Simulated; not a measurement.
# SiAsH (triplet): PBE, BLYP, r2SCAN, B97M-V, PBE0, B3LYP over vertical spin and charge gaps, def2-QZVPP

How well do these functionals follow the top wave-function level for SiAsH (triplet) over vertical spin and charge gaps?

Program: an electronic-structure code, Gaussian basis. Level of theory: def2-QZVPP, all electrons in the functionals. These are calculated values, not measurements.

Plan: PBE, BLYP, r2SCAN, B97M-V, PBE0, B3LYP, at charge 0, triplet; charge 0, singlet; charge 0, quintet; charge 1, doublet; charge 1, quartet.

10 further runs of the same task are left out: 10 set aside as unsound or not needed.

**1. The geometry**

The geometry is a PBE0/def2-TZVP stationary point (not a proven minimum). No spin-orbit coupling is included. The filled d shell of As may be among the frozen orbitals whatever the setting's name suggests; the logs give the count.

3 atoms, charge 0, spin multiplicity 3.

Atoms are counted from 1 here; the program's logs count them from 0.

Bond lengths: Si1–As2 2.196 Å, Si1–H3 1.512 Å. Angles: As2–Si1–H3 116.7°.

No dispersion term is added; B97M-V holds VV10 nonlocal correlation. B3LYP takes the VWN-RPA correlation.

The geometry shown and the zero of energy belong to the point charge 0, triplet. The yardstick, RCCSD(T), and other wave-function levels (R restricted, U unrestricted, valence and pair active spaces) come from earlier runs.

**2. PBE, charge 0, triplet**

Input file in.yaml:

```yaml
crystal:
  periodic: [false, false, false]
  atoms:
    - {symbol: Si, position_ang: [0.000000, -0.104364, 1.571806]}
    - {symbol: As, position_ang: [0.000000, 0.022917, -0.620554]}
    - {symbol: H, position_ang: [0.000000, 1.204585, 2.329445]}
basis:
  gaussian: {orbitals: "def2-QZVPP.json"}
magnetization: {spin_polarized: true, initial_magnetization: 2}
hamiltonian: {xc: {name: PBE}}
output: {orbitals: {seedname: orbitals}}
```

Launch:

```bash
$ dft run in.yaml --threads 1 --pin off --events-out ev --progress --plain --max-ram 2393MiB
```

The program printed, shortened:

```text
Functional definition: PBE
  name "PBE"
  cite "Perdew, Burke & Ernzerhof, Phys. Rev. Lett. 77, 3865 (1996) doi:10.1103/PhysRevLett.77.3865"
  parent pbe
[...]
906 factors; their error is unknown
[...]
mean field -68721.33729016 eV, -2525.4625644179 hartree, gradient 9.6e-6 eV, S^2 2.005757; 12 other end points of the search recorded, 0 dependent functions left out
reference -68721.33732519 eV, -2525.4625657053 hartree; 25, 23 occupied and 164, 166 virtual orbitals, 906 factors
Total energy: -68721.33732519 eV, -2525.4625657053 hartree
```

Run time: 39 s. Hardware: 1 thread of Arm Neoverse V1, shared host; peak memory 0.43 GiB.

From the report: ⟨S²⟩ of the determinant 2.006 (pure triplet: 2.00).

**3. PBE, charge 0, singlet**

Changes to in.yaml since step 2:

```diff
@@ -8,3 +8,3 @@
   gaussian: {orbitals: "def2-QZVPP.json"}
-magnetization: {spin_polarized: true, initial_magnetization: 2}
+magnetization: {spin_polarized: true, initial_magnetization: 0}
 hamiltonian: {xc: {name: PBE}}
```

The command is unchanged.

The program printed, shortened:

```text
Functional definition: PBE
  name "PBE"
  cite "Perdew, Burke & Ernzerhof, Phys. Rev. Lett. 77, 3865 (1996) doi:10.1103/PhysRevLett.77.3865"
  parent pbe
[...]
906 factors; their error is unknown
[...]
mean field -68722.01262274 eV, -2525.4873824324 hartree, gradient 6.0e-6 eV, S^2 0.124855; 12 other end points of the search recorded, 0 dependent functions left out
reference -68722.01265623 eV, -2525.4873836632 hartree; 24, 24 occupied and 165, 165 virtual orbitals, 906 factors
Total energy: -68722.01265623 eV, -2525.4873836632 hartree
```

Run time: 43 s. Hardware: 1 thread of Arm Neoverse V1, shared host; peak memory 0.45 GiB.

From the report: ⟨S²⟩ of the determinant 0.125 (pure singlet: 0.00).

From charge 0, triplet: -65.2 kJ/mol.

**4. PBE, charge 0, quintet**

Changes to in.yaml since step 3:

```diff
@@ -8,3 +8,3 @@
   gaussian: {orbitals: "def2-QZVPP.json"}
-magnetization: {spin_polarized: true, initial_magnetization: 0}
+magnetization: {spin_polarized: true, initial_magnetization: 4}
 hamiltonian: {xc: {name: PBE}}
```

The command is unchanged.

The program printed, shortened:

```text
Functional definition: PBE
  name "PBE"
  cite "Perdew, Burke & Ernzerhof, Phys. Rev. Lett. 77, 3865 (1996) doi:10.1103/PhysRevLett.77.3865"
  parent pbe
[...]
906 factors; their error is unknown
[...]
mean field -68719.55710950 eV, -2525.3971439853 hartree, gradient 5.0e-5 eV, S^2 6.004751; 0 other end points of the search recorded, 0 dependent functions left out
reference -68719.55714837 eV, -2525.3971454139 hartree; 26, 22 occupied and 163, 167 virtual orbitals, 906 factors
Total energy: -68719.55714837 eV, -2525.3971454139 hartree
```

Wall time 6 s (1 thread of Arm Neoverse V1, shared host).

From the report: ⟨S²⟩ of the determinant 6.005 (pure quintet: 6.00).

From charge 0, triplet: +171.8 kJ/mol.

**5. PBE, charge 1, doublet**

Changes to in.yaml since step 4:

```diff
@@ -8,3 +8,4 @@
   gaussian: {orbitals: "def2-QZVPP.json"}
-magnetization: {spin_polarized: true, initial_magnetization: 4}
+total_charge: 1
+magnetization: {spin_polarized: true, initial_magnetization: 1}
 hamiltonian: {xc: {name: PBE}}
```

Launched as before.

The program printed, shortened:

```text
Functional definition: PBE
  name "PBE"
  cite "Perdew, Burke & Ernzerhof, Phys. Rev. Lett. 77, 3865 (1996) doi:10.1103/PhysRevLett.77.3865"
  parent pbe
[...]
906 factors; their error is unknown
[...]
mean field -68713.31860823 eV, -2525.1678832922 hartree, gradient 2.6e-6 eV, S^2 0.923713; 9 other end points of the search recorded, 0 dependent functions left out
reference -68713.31864783 eV, -2525.1678847474 hartree; 24, 23 occupied and 165, 166 virtual orbitals, 906 factors
Total energy: -68713.31864783 eV, -2525.1678847474 hartree
```

Wall time 43 s (1 thread of Arm Neoverse V1, shared host); peak memory 0.45 GiB.

From the report: ⟨S²⟩ of the determinant 0.924 (pure doublet: 0.75).

From charge 0, triplet: +773.7 kJ/mol.

**6. PBE, charge 1, quartet**

Changes to in.yaml since step 5:

```diff
@@ -9,3 +9,3 @@
 total_charge: 1
-magnetization: {spin_polarized: true, initial_magnetization: 1}
+magnetization: {spin_polarized: true, initial_magnetization: 3}
 hamiltonian: {xc: {name: PBE}}
```

Launched as before.

The program printed, shortened:

```text
Functional definition: PBE
  name "PBE"
  cite "Perdew, Burke & Ernzerhof, Phys. Rev. Lett. 77, 3865 (1996) doi:10.1103/PhysRevLett.77.3865"
  parent pbe
[...]
906 factors; their error is unknown
[...]
mean field -68712.70543083 eV, -2525.1453494383 hartree, gradient 7.0e-6 eV, S^2 3.753079; 3 other end points of the search recorded, 0 dependent functions left out
reference -68712.70547375 eV, -2525.1453510156 hartree; 25, 22 occupied and 164, 167 virtual orbitals, 906 factors
Total energy: -68712.70547375 eV, -2525.1453510156 hartree
```

Run time: 13 s. Hardware: 1 thread of Arm Neoverse V1, shared host; peak memory 0.36 GiB.

From the report: ⟨S²⟩ of the determinant 3.753 (pure quartet: 3.75).

From charge 0, triplet: +832.8 kJ/mol.

**7. BLYP, charge 0, triplet**

Changes to in.yaml since step 6:

```diff
@@ -8,5 +8,3 @@
   gaussian: {orbitals: "def2-QZVPP.json"}
-total_charge: 1
-magnetization: {spin_polarized: true, initial_magnetization: 3}
-hamiltonian: {xc: {name: PBE}}
-output: {orbitals: {seedname: orbitals}}
+magnetization: {spin_polarized: true, initial_magnetization: 2}
+hamiltonian: {xc: {name: BLYP}}
```

Launched as before.

The program printed, shortened:

```text
Functional definition: BLYP
  name "BLYP"
  cite "Becke, Phys. Rev. A 38, 3098 (1988) doi:10.1103/PhysRevA.38.3098"
  cite "Lee, Yang & Parr, Phys. Rev. B 37, 785 (1988) doi:10.1103/PhysRevB.37.785"
[...]
906 factors; their error is unknown
[...]
mean field -68735.98907583 eV, -2526.0010076099 hartree, gradient 1.9e-6 eV, S^2 2.004352; 10 other end points of the search recorded, 0 dependent functions left out
reference -68735.98934276 eV, -2526.0010174193 hartree; 25, 23 occupied and 164, 166 virtual orbitals, 906 factors
Total energy: -68735.98934276 eV, -2526.0010174193 hartree
```

It took 39 s on 1 thread of Arm Neoverse V1, shared host; peak memory 0.45 GiB.

From the report: ⟨S²⟩ of the determinant 2.004 (pure triplet: 2.00).

**8. BLYP, charge 0, singlet**

Changes to in.yaml since step 7:

```diff
@@ -8,3 +8,3 @@
   gaussian: {orbitals: "def2-QZVPP.json"}
-magnetization: {spin_polarized: true, initial_magnetization: 2}
+magnetization: {spin_polarized: true, initial_magnetization: 0}
 hamiltonian: {xc: {name: BLYP}}
```

The command is unchanged.

The program printed, shortened:

```text
Functional definition: BLYP
  name "BLYP"
  cite "Becke, Phys. Rev. A 38, 3098 (1988) doi:10.1103/PhysRevA.38.3098"
  cite "Lee, Yang & Parr, Phys. Rev. B 37, 785 (1988) doi:10.1103/PhysRevB.37.785"
[...]
906 factors; their error is unknown
[...]
mean field -68736.73531721 eV, -2526.0284314749 hartree, gradient 1.6e-6 eV, S^2 0.000000; 6 other end points of the search recorded, 0 dependent functions left out
reference -68736.73558225 eV, -2526.0284412148 hartree; 24, 24 occupied and 165, 165 virtual orbitals, 906 factors
Total energy: -68736.73558225 eV, -2526.0284412148 hartree
```

Run time: 30 s. Hardware: 1 thread of Arm Neoverse V1, shared host; peak memory 0.45 GiB.

From the report: ⟨S²⟩ of the determinant 0.000 (pure singlet: 0.00).

From charge 0, triplet: -72.0 kJ/mol.

**9. BLYP, charge 0, quintet**

Changes to in.yaml since step 8:

```diff
@@ -8,3 +8,3 @@
   gaussian: {orbitals: "def2-QZVPP.json"}
-magnetization: {spin_polarized: true, initial_magnetization: 0}
+magnetization: {spin_polarized: true, initial_magnetization: 4}
 hamiltonian: {xc: {name: BLYP}}
```

The command is unchanged.

The program printed, shortened:

```text
Functional definition: BLYP
  name "BLYP"
  cite "Becke, Phys. Rev. A 38, 3098 (1988) doi:10.1103/PhysRevA.38.3098"
  cite "Lee, Yang & Parr, Phys. Rev. B 37, 785 (1988) doi:10.1103/PhysRevB.37.785"
[...]
906 factors; their error is unknown
[...]
mean field -68734.00177166 eV, -2525.9279755287 hartree, gradient 4.0e-5 eV, S^2 6.003168; 0 other end points of the search recorded, 0 dependent functions left out
reference -68734.00204565 eV, -2525.9279855977 hartree; 26, 22 occupied and 163, 167 virtual orbitals, 906 factors
Total energy: -68734.00204565 eV, -2525.9279855977 hartree
```

Run time: 6 s. Hardware: 1 thread of Arm Neoverse V1, shared host.

From the report: ⟨S²⟩ of the determinant 6.003 (pure quintet: 6.00).

From charge 0, triplet: +191.7 kJ/mol.

**10. BLYP, charge 1, doublet**

Changes to in.yaml since step 9:

```diff
@@ -8,3 +8,4 @@
   gaussian: {orbitals: "def2-QZVPP.json"}
-magnetization: {spin_polarized: true, initial_magnetization: 4}
+total_charge: 1
+magnetization: {spin_polarized: true, initial_magnetization: 1}
 hamiltonian: {xc: {name: BLYP}}
```

The command is unchanged.

The program printed, shortened:

```text
Functional definition: BLYP
  name "BLYP"
  cite "Becke, Phys. Rev. A 38, 3098 (1988) doi:10.1103/PhysRevA.38.3098"
  cite "Lee, Yang & Parr, Phys. Rev. B 37, 785 (1988) doi:10.1103/PhysRevB.37.785"
[...]
906 factors; their error is unknown
[...]
mean field -68728.17128824 eV, -2525.7137092150 hartree, gradient 8.9e-6 eV, S^2 0.815686; 13 other end points of the search recorded, 0 dependent functions left out
reference -68728.17156743 eV, -2525.7137194751 hartree; 24, 23 occupied and 165, 166 virtual orbitals, 906 factors
Total energy: -68728.17156743 eV, -2525.7137194751 hartree
```

Wall time 47 s (1 thread of Arm Neoverse V1, shared host); peak memory 0.45 GiB.

From the report: ⟨S²⟩ of the determinant 0.816 (pure doublet: 0.75).

From charge 0, triplet: +754.3 kJ/mol.

**11. BLYP, charge 1, quartet**

Changes to in.yaml since step 10:

```diff
@@ -9,3 +9,3 @@
 total_charge: 1
-magnetization: {spin_polarized: true, initial_magnetization: 1}
+magnetization: {spin_polarized: true, initial_magnetization: 3}
 hamiltonian: {xc: {name: BLYP}}
```

The command is unchanged.

The program printed, shortened:

```text
Functional definition: BLYP
  name "BLYP"
  cite "Becke, Phys. Rev. A 38, 3098 (1988) doi:10.1103/PhysRevA.38.3098"
  cite "Lee, Yang & Parr, Phys. Rev. B 37, 785 (1988) doi:10.1103/PhysRevB.37.785"
[...]
906 factors; their error is unknown
[...]
mean field -68727.45106148 eV, -2525.6872413697 hartree, gradient 2.2e-5 eV, S^2 3.752241; 3 other end points of the search recorded, 0 dependent functions left out
reference -68727.45134229 eV, -2525.6872516896 hartree; 25, 22 occupied and 164, 167 virtual orbitals, 906 factors
Total energy: -68727.45134229 eV, -2525.6872516896 hartree
```

Wall time 15 s (1 thread of Arm Neoverse V1, shared host); peak memory 0.37 GiB.

From the report: ⟨S²⟩ of the determinant 3.752 (pure quartet: 3.75).

From charge 0, triplet: +823.8 kJ/mol.

**12. r2SCAN, charge 0, triplet**

Changes to in.yaml since step 11:

```diff
@@ -8,4 +8,3 @@
   gaussian: {orbitals: "def2-QZVPP.json"}
-total_charge: 1
-magnetization: {spin_polarized: true, initial_magnetization: 3}
-hamiltonian: {xc: {name: BLYP}}
+magnetization: {spin_polarized: true, initial_magnetization: 2}
+hamiltonian: {xc: {name: r2SCAN}}
```

The command is unchanged.

The program printed, shortened:

```text
Functional definition: r2SCAN
  name "r2SCAN"
  cite "Furness, Kaplan, Ning, Perdew & Sun, J. Phys. Chem. Lett. 11, 8208 (2020) doi:10.1021/acs.jpclett.0c02405"
  cite "Furness, Kaplan, Ning, Perdew & Sun, J. Phys. Chem. Lett. 11, 9248 (2020) doi:10.1021/acs.jpclett.0c03077"
  parent r2scan
[...]
906 factors; their error is unknown
[...]
mean field -68733.41106724 eV, -2525.9062675417 hartree, gradient 6.3e-6 eV, S^2 2.013095; 6 other end points of the search recorded, 0 dependent functions left out
reference -68733.41108310 eV, -2525.9062681247 hartree; 25, 23 occupied and 164, 166 virtual orbitals, 906 factors
Total energy: -68733.41108310 eV, -2525.9062681247 hartree
```

Wall time 66 s (1 thread of Arm Neoverse V1, shared host); peak memory 0.44 GiB.

From the report: ⟨S²⟩ of the determinant 2.013 (pure triplet: 2.00).

**13. r2SCAN, charge 0, singlet**

Changes to in.yaml since step 12:

```diff
@@ -8,3 +8,3 @@
   gaussian: {orbitals: "def2-QZVPP.json"}
-magnetization: {spin_polarized: true, initial_magnetization: 2}
+magnetization: {spin_polarized: true, initial_magnetization: 0}
 hamiltonian: {xc: {name: r2SCAN}}
```

Launched as before.

The program printed, shortened:

```text
Functional definition: r2SCAN
  name "r2SCAN"
  cite "Furness, Kaplan, Ning, Perdew & Sun, J. Phys. Chem. Lett. 11, 8208 (2020) doi:10.1021/acs.jpclett.0c02405"
  cite "Furness, Kaplan, Ning, Perdew & Sun, J. Phys. Chem. Lett. 11, 9248 (2020) doi:10.1021/acs.jpclett.0c03077"
  parent r2scan
[...]
906 factors; their error is unknown
[...]
mean field -68733.94602183 eV, -2525.9259267604 hartree, gradient 1.7e-5 eV, S^2 0.575352; 12 other end points of the search recorded, 0 dependent functions left out
reference -68733.94603763 eV, -2525.9259273410 hartree; 24, 24 occupied and 165, 165 virtual orbitals, 906 factors
Total energy: -68733.94603763 eV, -2525.9259273410 hartree
```

It took 1.7 min on 1 thread of Arm Neoverse V1, shared host; peak memory 0.48 GiB.

From the report: ⟨S²⟩ of the determinant 0.575 (pure singlet: 0.00). The determinant is far from a pure spin state, so its energy mixes those of several spin states (harmless only where they are near-degenerate, as at dissociation).

From charge 0, triplet: -51.6 kJ/mol.

**14. r2SCAN, charge 0, quintet**

Changes to in.yaml since step 13:

```diff
@@ -8,3 +8,3 @@
   gaussian: {orbitals: "def2-QZVPP.json"}
-magnetization: {spin_polarized: true, initial_magnetization: 0}
+magnetization: {spin_polarized: true, initial_magnetization: 4}
 hamiltonian: {xc: {name: r2SCAN}}
```

Same command.

The program printed, shortened:

```text
Functional definition: r2SCAN
  name "r2SCAN"
  cite "Furness, Kaplan, Ning, Perdew & Sun, J. Phys. Chem. Lett. 11, 8208 (2020) doi:10.1021/acs.jpclett.0c02405"
  cite "Furness, Kaplan, Ning, Perdew & Sun, J. Phys. Chem. Lett. 11, 9248 (2020) doi:10.1021/acs.jpclett.0c03077"
  parent r2scan
[...]
906 factors; their error is unknown
[...]
mean field -68731.79090653 eV, -2525.8467277340 hartree, gradient 5.9e-5 eV, S^2 6.010236; 0 other end points of the search recorded, 0 dependent functions left out
reference -68731.79092279 eV, -2525.8467283314 hartree; 26, 22 occupied and 163, 167 virtual orbitals, 906 factors
Total energy: -68731.79092279 eV, -2525.8467283314 hartree
```

Wall time 16 s (1 thread of Arm Neoverse V1, shared host); peak memory 0.26 GiB.

From the report: ⟨S²⟩ of the determinant 6.010 (pure quintet: 6.00).

From charge 0, triplet: +156.3 kJ/mol.

**15. r2SCAN, charge 1, doublet**

Changes to in.yaml since step 14:

```diff
@@ -8,3 +8,4 @@
   gaussian: {orbitals: "def2-QZVPP.json"}
-magnetization: {spin_polarized: true, initial_magnetization: 4}
+total_charge: 1
+magnetization: {spin_polarized: true, initial_magnetization: 1}
 hamiltonian: {xc: {name: r2SCAN}}
```

Same command.

The program printed, shortened:

```text
Functional definition: r2SCAN
  name "r2SCAN"
  cite "Furness, Kaplan, Ning, Perdew & Sun, J. Phys. Chem. Lett. 11, 8208 (2020) doi:10.1021/acs.jpclett.0c02405"
  cite "Furness, Kaplan, Ning, Perdew & Sun, J. Phys. Chem. Lett. 11, 9248 (2020) doi:10.1021/acs.jpclett.0c03077"
  parent r2scan
[...]
906 factors; their error is unknown
[...]
mean field -68725.17123365 eV, -2525.6034592424 hartree, gradient 1.9e-6 eV, S^2 1.153201; 7 other end points of the search recorded, 0 dependent functions left out
reference -68725.17125009 eV, -2525.6034598467 hartree; 24, 23 occupied and 165, 166 virtual orbitals, 906 factors
Total energy: -68725.17125009 eV, -2525.6034598467 hartree
```

Wall time 94 s (1 thread of Arm Neoverse V1, shared host); peak memory 0.48 GiB.

From the report: ⟨S²⟩ of the determinant 1.153 (pure doublet: 0.75).

From charge 0, triplet: +795.0 kJ/mol.

**16. r2SCAN, charge 1, quartet**

Changes to in.yaml since step 15:

```diff
@@ -9,3 +9,3 @@
 total_charge: 1
-magnetization: {spin_polarized: true, initial_magnetization: 1}
+magnetization: {spin_polarized: true, initial_magnetization: 3}
 hamiltonian: {xc: {name: r2SCAN}}
```

The command is unchanged.

The program printed, shortened:

```text
Functional definition: r2SCAN
  name "r2SCAN"
  cite "Furness, Kaplan, Ning, Perdew & Sun, J. Phys. Chem. Lett. 11, 8208 (2020) doi:10.1021/acs.jpclett.0c02405"
  cite "Furness, Kaplan, Ning, Perdew & Sun, J. Phys. Chem. Lett. 11, 9248 (2020) doi:10.1021/acs.jpclett.0c03077"
  parent r2scan
[...]
906 factors; their error is unknown
[...]
mean field -68724.74351380 eV, -2525.5877408279 hartree, gradient 6.8e-5 eV, S^2 3.757022; 0 other end points of the search recorded, 0 dependent functions left out
reference -68724.74353047 eV, -2525.5877414407 hartree; 25, 22 occupied and 164, 167 virtual orbitals, 906 factors
Total energy: -68724.74353047 eV, -2525.5877414407 hartree
```

It took 16 s on 1 thread of Arm Neoverse V1, shared host; peak memory 0.26 GiB.

From the report: ⟨S²⟩ of the determinant 3.757 (pure quartet: 3.75).

From charge 0, triplet: +836.3 kJ/mol.

**17. B97M-V, charge 0, triplet**

Changes to in.yaml since step 16:

```diff
@@ -8,4 +8,3 @@
   gaussian: {orbitals: "def2-QZVPP.json"}
-total_charge: 1
-magnetization: {spin_polarized: true, initial_magnetization: 3}
-hamiltonian: {xc: {name: r2SCAN}}
+magnetization: {spin_polarized: true, initial_magnetization: 2}
+hamiltonian: {xc: {name: B97M-V}}
```

The command is unchanged.

The program printed, shortened:

```text
Functional definition: B97M-V
  name "B97M-V"
  cite "Mardirossian & Head-Gordon, J. Chem. Phys. 142, 074111 (2015) doi:10.1063/1.4907719"
  cite "Becke, J. Chem. Phys. 107, 8554 (1997) doi:10.1063/1.475007"
  cite "Vydrov & Van Voorhis, J. Chem. Phys. 133, 244103 (2010) doi:10.1063/1.3521275"
  # Of w^i u^j: cxij and so on, Table III.
[...]
  gx(w, u) = cx00 + cx01*u + cx02*u^2 + (cx10 + cx11*u)*w
[...]
  gos(w, u) = cos00 + cos01*u + cos03*u^3 + cos10*w + cos32*w^3*u^2
[...]
      + integral(e_c_pw_mod_opposite_spin*gos(b97_w_opposite, b97_u_opposite)) + vv10(b, c)
906 factors; their error is unknown
[...]
mean field -68720.90865956 eV, -2525.4468125340 hartree, gradient 3.2e-6 eV, S^2 2.007646; 9 other end points of the search recorded, 0 dependent functions left out
reference -68720.90871090 eV, -2525.4468144208 hartree; 25, 23 occupied and 164, 166 virtual orbitals, 906 factors
Total energy: -68720.90871090 eV, -2525.4468144208 hartree
```

It took 2.9 min on 1 thread of Arm Neoverse V1, shared host; peak memory 0.53 GiB.

From the report: ⟨S²⟩ of the determinant 2.008 (pure triplet: 2.00).

**18. B97M-V, charge 0, singlet**

Changes to in.yaml since step 17:

```diff
@@ -8,3 +8,3 @@
   gaussian: {orbitals: "def2-QZVPP.json"}
-magnetization: {spin_polarized: true, initial_magnetization: 2}
+magnetization: {spin_polarized: true, initial_magnetization: 0}
 hamiltonian: {xc: {name: B97M-V}}
```

The command is unchanged.

The program printed, shortened:

```text
Functional definition: B97M-V
  name "B97M-V"
  cite "Mardirossian & Head-Gordon, J. Chem. Phys. 142, 074111 (2015) doi:10.1063/1.4907719"
  cite "Becke, J. Chem. Phys. 107, 8554 (1997) doi:10.1063/1.475007"
  cite "Vydrov & Van Voorhis, J. Chem. Phys. 133, 244103 (2010) doi:10.1063/1.3521275"
  # Of w^i u^j: cxij and so on, Table III.
[...]
  gx(w, u) = cx00 + cx01*u + cx02*u^2 + (cx10 + cx11*u)*w
[...]
  gos(w, u) = cos00 + cos01*u + cos03*u^3 + cos10*w + cos32*w^3*u^2
[...]
      + integral(e_c_pw_mod_opposite_spin*gos(b97_w_opposite, b97_u_opposite)) + vv10(b, c)
906 factors; their error is unknown
[...]
mean field -68721.53654748 eV, -2525.4698869893 hartree, gradient 1.6e-5 eV, S^2 0.335139; 13 other end points of the search recorded, 0 dependent functions left out
reference -68721.53659741 eV, -2525.4698888245 hartree; 24, 24 occupied and 165, 165 virtual orbitals, 906 factors
Total energy: -68721.53659741 eV, -2525.4698888245 hartree
```

It took 3.1 min on 1 thread of Arm Neoverse V1, shared host; peak memory 0.58 GiB.

From the report: ⟨S²⟩ of the determinant 0.335 (pure singlet: 0.00).

From charge 0, triplet: -60.6 kJ/mol.

(Continued in part 2 of 2.)
